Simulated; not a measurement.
# H: short molecular dynamics

Aim: for H, follow short trajectories in a supercell.

Method: DFT PBE, scalar-relativistic, plane waves, PAW.

## (1) Starting point

The structure is orthorhombic, space group P2_12_12_1 (No. 19). Conventional cell: a = 7.177 Å, b = 7.187 Å, c = 7.208 Å, α = 90.00°, β = 90.00°, γ = 90.00°. H (site symmetry 1) is surrounded by 1 H at 0.74 Å.

As a file:

```xyz
8
Lattice="7.1772 0.0000 0.0000 0.0000 7.1869 0.0000 0.0000 0.0000 7.2082" Properties=species:S:1:pos:R:3 pbc="T T T"
H     2.6235    5.1871    4.6655
H     6.2121    5.5933    2.5426
H     4.5537    1.5936    6.1467
H     0.9651    1.9999    1.0615
H     4.6259    1.0727    5.6243
H     1.0373    2.5208    1.5838
H     2.5513    4.6662    5.1879
H     6.1400    6.1142    2.0202
```

Source of the structure: the Materials Project (structure only).

## (2) A first look at the start

input.yaml

```yaml
crystal:
  lattice:
    - [7.17722434, 0.0, 0.0]
    - [0.0, 7.18692792, 0.0]
    - [0.0, 0.0, 7.20815403]
  atoms:
    - { symbol: H, position: [0.36553261, 0.72173629, 0.64725933] }
    - { symbol: H, position: [0.86553261, 0.77826371, 0.35274067] }
    - { symbol: H, position: [0.63446739, 0.22173629, 0.85274067] }
    - { symbol: H, position: [0.13446739, 0.27826371, 0.14725933] }
    - { symbol: H, position: [0.64452235, 0.14925896, 0.78027071] }
    - { symbol: H, position: [0.14452235, 0.35074104, 0.21972929] }
    - { symbol: H, position: [0.35547765, 0.64925896, 0.71972929] }
    - { symbol: H, position: [0.85547765, 0.85074104, 0.28027071] }
basis:
  ecutwfc: 420
kpoints:
  mp_grid: { grid: [4, 4, 4] }
hamiltonian:
  xc: pbe
scf:
  occupations: { method: gaussian, width: 0.1 }
output:
  forces: true
  stress: true
  eigenvalues: true
```

Started as:

```console
dft run input.yaml --threads 4 --pin off --max-ram 5120MiB --backend cpu --events-out ev --progress --plain --runs-dir out
```

The program printed, shortened:

```text
[...]
SCF converged after 6 iterations
Free energy (F): -126.987384 eV
[...]
E sigma→0 (E₀):  -126.987384 eV
Fermi energy:    -5.051445 eV
[...]
--- Forces (eV/Å), atoms counted from 1 ---
  atom   1  H      0.03270747     0.23327679    -0.23425179
  atom   2  H      0.03270747    -0.23327679     0.23425179
  atom   3  H     -0.03270747     0.23327679     0.23425179
  atom   4  H     -0.03270747    -0.23327679    -0.23425179
  atom   5  H      0.03131021    -0.23394334    -0.23313191
  atom   6  H      0.03131021     0.23394334     0.23313191
  atom   7  H     -0.03131021    -0.23394334     0.23313191
  atom   8  H     -0.03131021     0.23394334    -0.23313191
[...]
--- Stress (GPa, compression-positive) ---
       -0.013126       0.000000       0.000000
        0.000000       0.189922       0.000000
        0.000000       0.000000       0.196228
  P = ⅓ Tr σ = 0.1243 GPa (1.243 kbar)
--- Band table (eV; the first three rows and the last of 27) ---
  k-point 0: bands = ["-10.1069", "-10.0027", "-9.9603", "-9.9458", "-0.1150", "0.3329", "0.3993", "1.1906", "1.4775", "1.5879", "1.6017"]
[...]
```

Wall time 1.7 s (4 threads of an x86-64 CPU, shared host); peak memory 0.62 GiB.

No relaxation comes first: the listed cell is the starting point.

## (3) The perfect supercell on the trajectory's mesh

input.yaml

```yaml
crystal:
  lattice:
    - [7.17722434, -7.18692792, 0.0]
    - [7.17722434, 7.18692792, 0.0]
    - [-7.17722434, 0.0, 7.20815403]
  atoms:
    - { symbol: H, position: [0.145527825, 0.867264115, 0.64725933] }
    - { symbol: H, position: [0.645527825, 0.367264115, 0.64725933] }
    - { symbol: H, position: [0.220004785, 0.998268495, 0.35274067] }
    - { symbol: H, position: [0.720004785, 0.498268495, 0.35274067] }
    - { symbol: H, position: [0.632735885, 0.854472175, 0.85274067] }
    - { symbol: H, position: [0.132735885, 0.354472175, 0.85274067] }
    - { symbol: H, position: [0.001731505, 0.279995215, 0.14725933] }
    - { symbol: H, position: [0.501731505, 0.779995215, 0.14725933] }
    - { symbol: H, position: [0.63776705, 0.78702601, 0.78027071] }
    - { symbol: H, position: [0.13776705, 0.28702601, 0.78027071] }
    - { symbol: H, position: [0.0067553, 0.35749634, 0.21972929] }
    - { symbol: H, position: [0.5067553, 0.85749634, 0.21972929] }
    - { symbol: H, position: [0.21297399, 0.86223295, 0.71972929] }
    - { symbol: H, position: [0.71297399, 0.36223295, 0.71972929] }
    - { symbol: H, position: [0.14250366, 0.9932447, 0.28027071] }
    - { symbol: H, position: [0.64250366, 0.4932447, 0.28027071] }
  symmetry: { detect: false }
basis:
  ecutwfc: 420
kpoints:
  mp_grid: { grid: [2, 2, 2], shift: [0.5, 0.5, 0.5] }
hamiltonian:
  xc: pbe
scf:
  occupations: { method: gaussian, width: 0.1 }
output:
  forces: true
  stress: true
  eigenvalues: true
```

Started as:

```console
dft run input.yaml --threads 4 --pin off --max-ram 5120MiB --backend cpu --events-out ev --progress --plain --runs-dir out
```

The program printed, shortened:

```text
Warning: RAYON_NUM_THREADS=4 ignored (pool sized by the plan → 4); use --threads N
[...]
Pseudopotentials: kind: paw
Pseudopotential: H, paw, valence charge 1, recommended cutoff 420 eV (normal), H.paw
Functional definition: PBE
[...]
Crystal: 16 atoms, lattice volume = 743.625 Å³
Basis set: ecut = 420 eV, 14391 PW (Γ), exchange–correlation on 144×144×144 points (8 copies of the dense FFT grid, shifted against one another)
Bands: 24, of which v1, the nominal top of the filled ones, is band 8 counted from 1 (7 counted from 0)
Symmetry: 1 space group operations
k-points: 4 of 8 (time reversal used)
[...]
SCF iter   1: F=—  HF=-253.974694 eV  |F-HF|=—  |Δ(HF+E_count)|=         —  Δρ=3.98e-4  dr2=9.69e-4  ethr=1.77e-3  ⟨swp⟩=10.8  Hψ=621  notcnv=0
[...]
SCF iter   6: F=-253.974797 eV  HF=-253.974797 eV  |F-HF|=6.58e-11  |Δ(HF+E_count)|=  8.03e-10  Δρ=6.36e-8  dr2=1.32e-11  ethr=3.56e-11  ⟨swp⟩=3.8  Hψ=290  notcnv=0
[...]
SCF converged after 6 iterations
Free energy (F): -253.974797 eV
[...]
E sigma→0 (E₀):  -253.974797 eV
Fermi energy:    -5.044276 eV
[...]
--- Forces (eV/Å), atoms counted from 1 ---
  atom   1  H      0.03275611     0.23331512    -0.23425558
  atom   2  H      0.03275609     0.23331527    -0.23425575
  atom   3  H      0.03275624    -0.23331575     0.23425626
  atom   4  H      0.03275624    -0.23331570     0.23425623
  atom   5  H     -0.03275635     0.23331680     0.23425726
  atom   6  H     -0.03275631     0.23331662     0.23425706
  atom   7  H     -0.03275618    -0.23331558    -0.23425610
  atom   8  H     -0.03275619    -0.23331567    -0.23425621
[...]
--- Stress (GPa, compression-positive) ---
       -0.013492      -0.000000      -0.000000
       -0.000000       0.189689       0.000000
       -0.000000       0.000000       0.196194
  P = ⅓ Tr σ = 0.1241 GPa (1.241 kbar)
--- Band table (eV) ---
  k-point 0: bands = ["-10.0564", "-10.0564", "-10.0321", "-10.0320", "-9.9762", "-9.9762", "-9.9508", "-9.9508", "-0.1422", "-0.1422", "0.0194", "0.0194", "0.6174", "0.6174", "0.8528", "0.8528"]
[...]
```

Wall time 1.4 s (4 threads of an x86-64 CPU, shared host); peak memory 0.85 GiB.

## (4) Dynamics at 800 K

83 steps of 1 fs with a Nosé–Hoover thermostat, velocities drawn for 800 K, at 1.02 times the reference volume.

Edit input.yaml of step 3 so:

```diff
@@ -2,5 +2,5 @@
   lattice:
-    - [7.17722434, -7.18692792, 0.0]
-    - [7.17722434, 7.18692792, 0.0]
-    - [-7.17722434, 0.0, 7.20815403]
+    - [7.2247570123, -7.2345248562, 0.0]
+    - [7.2247570123, 7.2345248562, 0.0]
+    - [-7.2247570123, 0.0, 7.2558915406]
   atoms:
@@ -22,3 +22,2 @@
     - { symbol: H, position: [0.64250366, 0.4932447, 0.28027071] }
-  symmetry: { detect: false }
 basis:
@@ -30,3 +29,5 @@
 scf:
-  occupations: { method: gaussian, width: 0.1 }
+  occupations: { method: fermi_dirac, width: 0.0689 }
+  lower_state_search: "off"
+  convergence: { dr2_threshold: 1.0e-07 }
 output:
@@ -34,2 +35,8 @@
   stress: true
-  eigenvalues: true
+md:
+  timestep: 1.0
+  n_steps: 83
+  ensemble: nvt_nose_hoover
+  temperature: 800.0
+  initial_velocities: maxwell_boltzmann
+  seed: 71419
```

Started as:

```console
dft run input.yaml --threads 4 --pin off --max-ram 5120MiB --backend cpu --events-out ev --progress --plain --runs-dir out
```

The program printed, shortened:

```text
Warning: md: disabling space-group detection — thermal motion breaks the input geometry's symmetry, so no spatial operation reduces the k-mesh or symmetrises the density; time reversal is kept, so that k and −k are solved as one point where they differ and the mesh holds both, and exact [...]
Warning: output.stress: scf.convergence.dr2_threshold = 1e-7 eV (the SCF's general default) is looser than the 1.6e-9 eV advised for a printed stress (1e-10 eV for each atom of the cell: 16). What an SCF threshold leaves in a stress goes as its square root, and in the free energy as the [...]
Warning: RAYON_NUM_THREADS=4 ignored (pool sized by the plan → 4); use --threads N
[...]
Pseudopotentials: kind: paw
Pseudopotential: H, paw, valence charge 1, recommended cutoff 420 eV (normal), H.paw
Functional definition: PBE
[...]
Crystal: 16 atoms, lattice volume = 758.497 Å³
Basis set: ecut = 420 eV, 14817 PW (Γ), exchange–correlation on 144×144×144 points (8 copies of the dense FFT grid, shifted against one another)
Bands: 24, of which v1, the nominal top of the filled ones, is band 8 counted from 1 (7 counted from 0)
Symmetry: 1 space group operations
k-points: 4 of 8 (time reversal used)
[...]
SCF iter   1: F=—  HF=-253.982327 eV  |F-HF|=—  |Δ(HF+E_count)|=         —  Δρ=3.83e-4  dr2=8.96e-4  ethr=1.77e-3  ⟨swp⟩=10.8  Hψ=620  notcnv=0
[...]
md step     0: t =     0.00 fs  T =   800.0 K  F+E_penalty+E_count = -253.98268928 eV  E_kin = 1.551120 eV  conserved = -252.43156929 eV  P_inst = 0.2827 GPa  (6 SCF iters)
[...]
md step     5: t =     5.00 fs  T =   630.9 K  F+E_penalty+E_count = -253.61358570 eV  E_kin = 1.223261 eV  conserved = -252.39064892 eV  P_inst = -0.3062 GPa  (5 SCF iters)
[...]
md step    10: t =    10.00 fs  T =   704.0 K  F+E_penalty+E_count = -253.76941972 eV  E_kin = 1.365020 eV  conserved = -252.40593581 eV  P_inst = 0.2362 GPa  (6 SCF iters)
[...]
md step    15: t =    15.00 fs  T =   796.1 K  F+E_penalty+E_count = -253.97184589 eV  E_kin = 1.543472 eV  conserved = -252.43187534 eV  P_inst = 0.1991 GPa  (4 SCF iters)
[...]
md step    20: t =    20.00 fs  T =   646.8 K  F+E_penalty+E_count = -253.64167099 eV  E_kin = 1.254012 eV  conserved = -252.39395986 eV  P_inst = -0.3127 GPa  (5 SCF iters)
md step    21: t =    21.00 fs  T =   629.1 K  F+E_penalty+E_count = -253.59658790 eV  E_kin = 1.219711 eV  conserved = -252.38376511 eV  P_inst = -0.2124 GPa  (5 SCF iters)
md step    22: t =    22.00 fs  T =   742.0 K  F+E_penalty+E_count = -253.84300064 eV  E_kin = 1.438613 eV  conserved = -252.41196247 eV  P_inst = 0.0151 GPa  (5 SCF iters)
```

## (5) The output, continued: dynamics (nvt_nose_hoover) at 800 K, volume x 1.02

Output, continued, shortened:

```text
md step    23: t =    23.00 fs  T =   795.0 K  F+E_penalty+E_count = -253.96608485 eV  E_kin = 1.541337 eV  conserved = -252.43311607 eV  P_inst = 0.2898 GPa  (5 SCF iters)
[...]
md step    38: t =    38.00 fs  T =   796.0 K  F+E_penalty+E_count = -253.95348393 eV  E_kin = 1.543414 eV  conserved = -252.43308509 eV  P_inst = 0.2056 GPa  (5 SCF iters)
[...]
md step    53: t =    53.00 fs  T =   779.2 K  F+E_penalty+E_count = -253.89364545 eV  E_kin = 1.510722 eV  conserved = -252.42801164 eV  P_inst = 0.1405 GPa  (5 SCF iters)
[...]
md step    68: t =    68.00 fs  T =   747.0 K  F+E_penalty+E_count = -253.79477982 eV  E_kin = 1.448288 eV  conserved = -252.42172703 eV  P_inst = 0.1086 GPa  (5 SCF iters)
[...]
md step    82: t =    82.00 fs  T =   703.0 K  F+E_penalty+E_count = -253.64409642 eV  E_kin = 1.362975 eV  conserved = -252.39379952 eV  P_inst = -0.0917 GPa  (5 SCF iters)
[...]
Free energy (F): -253.798549 eV
[...]
E sigma→0 (E₀):  -253.798549 eV
Fermi energy:    -4.780995 eV
[...]
--- Forces (eV/Å), atoms counted from 1 ---
  atom   1  H      0.07658384     0.33737591    -1.01221238
  atom   2  H     -0.07820898    -0.06320016     0.03796461
  atom   3  H     -0.11445583     0.05384444     0.12429073
  atom   4  H      0.27350820    -0.18148873     0.04883698
  atom   5  H     -0.53538827    -0.94786878     0.58776776
  atom   6  H     -0.00269965    -2.09581681    -0.54422328
  atom   7  H      0.29700297    -0.27983315    -0.28604946
  atom   8  H      0.16573577     0.63859084    -0.51023594
[...]
--- Stress (GPa, compression-positive) ---
        0.009606       0.067018       0.004694
        0.067018      -0.361443      -0.093015
        0.004694      -0.093015      -0.118579
  P = ⅓ Tr σ = -0.1568 GPa (-1.568 kbar)
--- MD trajectory: 83 steps, t = 0.0 → 83.0 fs ---
  final state: T = 772.2 K   F+E_penalty+E_count = -253.79854926 eV   E_kin = 1.497163 eV
  conserved energy: peak-to-peak 6.084e-2 eV (3.802e-3 eV/atom) over 83.0 fs
```

It took 78 s on 4 threads of an x86-64 CPU, shared host; peak memory 0.9 GiB.

[end of part 1 of 2]
